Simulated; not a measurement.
# CH3ClSSi: trial inputs and their diagnosis

Aim: try 3 inputs for CH3ClSSi as typed, read how each ends, and find what has to change.

The runs use an electronic-structure code, Gaussian basis; the settings change from run to run.

### Step 1. The geometry

The geometry comes from an earlier relaxation with PBE0-D4 in a triple-zeta def2 set; it is a stationary point, not always the lowest conformer.

SMILES `Cl[SiH]1CS1`, 7 atoms, charge 0, spin multiplicity 1.

Atoms are counted from 1 here; the program's logs count them from 0.

Bond lengths: Cl1–Si2 2.036 Å, Si2–C3 1.827 Å, Si2–S4 2.068 Å, Si2–H5 1.472 Å, C3–S4 1.880 Å, C3–H6 1.086 Å, C3–H7 1.086 Å. Angles: Cl1–Si2–C3 119.4°, Cl1–Si2–S4 120.5°, Cl1–Si2–H5 109.0°, C3–Si2–S4 57.3°, C3–Si2–H5 122.3°, S4–Si2–H5 120.4°, Si2–C3–S4 67.8°, Si2–C3–H6 119.3°, Si2–C3–H7 121.1°, S4–C3–H6 112.6°, S4–C3–H7 113.1°, H6–C3–H7 113.7°, Si2–S4–C3 54.9°.

### Step 2. Input 1

in.yaml reads:

```yaml
crystal:
  periodic: [false, false, false]
  atoms:
    - {symbol: Cl, position_ang: [1.134455, -1.898449, -1.510159]}
    - {symbol: Si, position_ang: [0.154772, -0.869358, -0.008695]}
    - {symbol: C, position_ang: [-0.098369, 1.045881, -0.025239]}
    - {symbol: S, position_ang: [1.070528, 0.180677, 1.405270]}
    - {symbol: H, position_ang: [-1.069194, -1.714404, 0.660548]}
    - {symbol: H, position_ang: [0.260421, 1.338460, -0.832474]}
    - {symbol: H, position_ang: [-1.133233, 1.409218, 0.513509]}
basis:
  gaussian: {orbitals: def2-mTZVPP, point_charges: [{charge: 2.00, position_ang: [4.831, -0.662, -0.989]}]}
magnetization: {spin_polarized: true, initial_magnetization: 2}
hamiltonian: {xc: {name: B97M-V}}
relax: {f_tol: 0.001, max_steps: 3}
output: {forces: true}
```

Launch:

```console
dft run in.yaml --threads 2 --pin off --events-out ev --progress --plain --max-ram 4352MiB
```

Log:

```text
Functional definition: B97M-V
  name "B97M-V"
  cite "Mardirossian & Head-Gordon, J. Chem. Phys. 142, 074111 (2015) doi:10.1063/1.4907719"
  cite "Becke, J. Chem. Phys. 107, 8554 (1997) doi:10.1063/1.475007"
  cite "Vydrov & Van Voorhis, J. Chem. Phys. 133, 244103 (2010) doi:10.1063/1.3521275"
  # Of w^i u^j: cxij and so on, Table III.
  parameter cx00 = 1.000
  parameter cx01 = 1.308
  parameter cx02 = 1.901
  parameter cx10 = 0.416
  parameter cx11 = 3.070
  parameter css00 = 1.000
  parameter css02 = -1.855
  parameter css10 = -5.668
  parameter css32 = -20.497
  parameter css42 = -20.364
  parameter cos00 = 1.000
  parameter cos01 = 1.573
  parameter cos03 = -6.298
  parameter cos10 = 2.535
  parameter cos32 = -6.427
  parameter b = 6.0
  parameter c = 0.01
  gx(w, u) = cx00 + cx01*u + cx02*u^2 + (cx10 + cx11*u)*w
  gss(w, u) = css00 + css02*u^2 + css10*w + (css32*w^3 + css42*w^4)*u^2
  gos(w, u) = cos00 + cos01*u + cos03*u^3 + cos10*w + cos32*w^3*u^2
  exchange = spin_sum(e_x_unif_s*gx(b97_w, b97_u_x))
  correlation = spin_sum(e_c_pw_mod_same_spin*gss(b97_w, b97_u_same))
      + integral(e_c_pw_mod_opposite_spin*gos(b97_w_opposite, b97_u_opposite)) + vv10(b, c)
1112 factors; their error is unknown
mean field evaluation 1: about -32301.1227 eV, gradient 4.2e1 eV
mean field evaluation 2: about -32263.8799 eV, gradient 7.5e1 eV
mean field evaluation 4: about -32308.4990 eV, gradient 1.8e1 eV
mean field evaluation 8: about -32310.7303 eV, gradient 2.0e0 eV
mean field evaluation 16: about -32310.7469 eV, gradient 1.8e-2 eV
mean field evaluation 32: about -32308.3085 eV, gradient 1.4e1 eV
mean field evaluation 64: about -32310.2790 eV, gradient 5.1e0 eV
mean field -32310.74692191 eV, -1187.3980483692 hartree, gradient 1.5e-5 eV, S^2 2.009190; 8 other end points of the search recorded, 0 dependent functions left out
the calculation of the forces begins
reference -32310.74697444 eV, -1187.3980502997 hartree; 29, 27 occupied and 86, 88 virtual orbitals, 1112 factors
relax step   1: F+E_penalty+E_count = -32310.74692191 eV  Δ(F+E_penalty+E_count) = +0.000e0 eV  max|allowed force component| = 8.314e0 eV/Å  Δτ_max = 0.0000 Å  (170 SCF iters, accepted)
these checks for a lower state are left out or cut short: starts, cluster_reference, orbital_swaps, neighbouring_geometries, increment
1112 factors; their error is unknown
mean field -32313.07471552 eV, -1187.4835932066 hartree, gradient 3.9e-5 eV, S^2 2.009843; 0 other end points of the search recorded, 0 dependent functions left out
the calculation of the forces begins
reference -32313.07476802 eV, -1187.4835951361 hartree; 29, 27 occupied and 86, 88 virtual orbitals, 1112 factors
relax step   2: F+E_penalty+E_count = -32313.07471552 eV  Δ(F+E_penalty+E_count) = -2.328e0 eV  max|allowed force component| = 3.391e0 eV/Å  Δτ_max = 0.1945 Å  (40 SCF iters, accepted)
these checks for a lower state are left out or cut short: starts, cluster_reference, orbital_swaps, neighbouring_geometries, increment
1112 factors; their error is unknown
mean field -32314.11845820 eV, -1187.5219500428 hartree, gradient 2.4e-5 eV, S^2 2.011084; 0 other end points of the search recorded, 0 dependent functions left out
the calculation of the forces begins
reference -32314.11851120 eV, -1187.5219519905 hartree; 29, 27 occupied and 86, 88 virtual orbitals, 1112 factors
relax step   3: F+E_penalty+E_count = -32314.11845820 eV  Δ(F+E_penalty+E_count) = -1.044e0 eV  max|allowed force component| = 1.729e0 eV/Å  Δτ_max = 0.1949 Å  (43 SCF iters, accepted)
Error: geometry relaxation did not converge after 3 steps: max|allowed force component| = 1.73e0 eV/Å (threshold 1.0e-3). Raise `relax.max_steps` over both its present limit and 3, loosen `relax.f_tol`, or start from a geometry closer to equilibrium. Where this run's directory can be resumed (`checkpoint.write`), a resume goes on for up to `relax.max_steps` more
```

It took 56 s on 2 threads of Arm Neoverse V2, shared host; peak memory 0.36 GiB.

Diagnosis: The run did not converge. The relaxation is allowed too few steps for its threshold. The start was also shaken off the relaxed geometry, so there is far to go. It also asks for charge 0 and multiplicity 3, another species or state than the molecule above. To mend it, raise relax.max_steps, and remove the point charge, and set charge and spin to those of the species named.

### Step 3. Input 2

in.yaml reads:

```yaml
crystal:
  periodic: [false, false, false]
  atoms:
    - {symbol: Cl, position_ang: [0.964776, -1.797034, -1.507075]}
    - {symbol: Si, position_ang: [-0.003359, -0.857236, 0.018318]}
    - {symbol: C, position_ang: [-0.156981, 0.963413, -0.004954]}
    - {symbol: S, position_ang: [1.031868, 0.366906, 1.323898]}
    - {symbol: H, position_ang: [-1.080878, -1.730485, 0.511768]}
    - {symbol: H, position_ang: [0.340662, 1.528341, -0.787407]}
    - {symbol: H, position_ang: [-1.034889, 1.458095, 0.399652]}
basis:
  gaussian: {orbitals: LANL2DZ}
hamiltonian: {xc: {name: B97}}
```

The command is unchanged.

Log:

```text
Error: <dir> can't be read: No such file or directory (os error 2)
```

It took 0.05 s on 2 threads of Arm Neoverse V2, shared host.

What is wrong: The program refused the input before any cycle. The line that matters: «<dir> can't be read: No such file or directory (os error 2)» The program finds no basis under the name given. Fix: name a listed orbital basis.

### Step 4. Input 3

in.yaml reads:

```yaml
crystal:
  periodic: [false, false, false]
  atoms:
    - {symbol: Cl, position_ang: [0.964776, -1.797034, -1.507075]}
    - {symbol: Si, position_ang: [-0.003359, -0.857236, 0.018318]}
    - {symbol: C, position_ang: [-0.156981, 0.963413, -0.004954]}
    - {symbol: S, position_ang: [1.031868, 0.366906, 1.323898]}
    - {symbol: h, position_ang: [-1.080878, -1.730485, 0.511768]}
    - {symbol: H, position_ang: [0.340662, 1.528341, -0.787407]}
    - {symbol: H, position_ang: [-1.034889, 1.458095, 0.399652]}
basis:
  gaussian: {orbitals: aug-pcseg-2}
hamiltonian: {xc: {name: wPBEh}}
accuracy: high
```

The command is unchanged.

Log:

```text
Error: YAML parse error: error: line 8 column 16: `h` is not an element symbol (H … Og, case-exact)
  --> <input>:8:16
   |
 6 |     - {symbol: C, position_ang: [-0.156981, 0.963413, -0.004954]}
 7 |     - {symbol: S, position_ang: [1.031868, 0.366906, 1.323898]}
 8 |     - {symbol: h, position_ang: [-1.080878, -1.730485, 0.511768]}
   |                ^ `h` is not an element symbol (H … Og, case-exact)
 9 |     - {symbol: H, position_ang: [0.340662, 1.528341, -0.787407]}
10 |     - {symbol: H, position_ang: [-1.034889, 1.458095, 0.399652]}
   |
```

Run time: 0.05 s. Hardware: 2 threads of Arm Neoverse V2, shared host.

What is wrong: Refused before any calculation. An element symbol is wrong. Cure: correct the symbol.

### Step 5. Summary

```tsv
input	level	ended	cause	time
1	B97M-V/def2-mTZVPP	not converged	the relaxation is allowed too few steps for its threshold	56 s
2	B97/LANL2DZ	refused	the program finds no basis under the name given	0.05 s
3	wPBEh/aug-pcseg-2	refused	an element symbol is wrong	0.05 s
```

**Reading.** 1 not converged, 2 refused. A refusal costs next to no computing time.
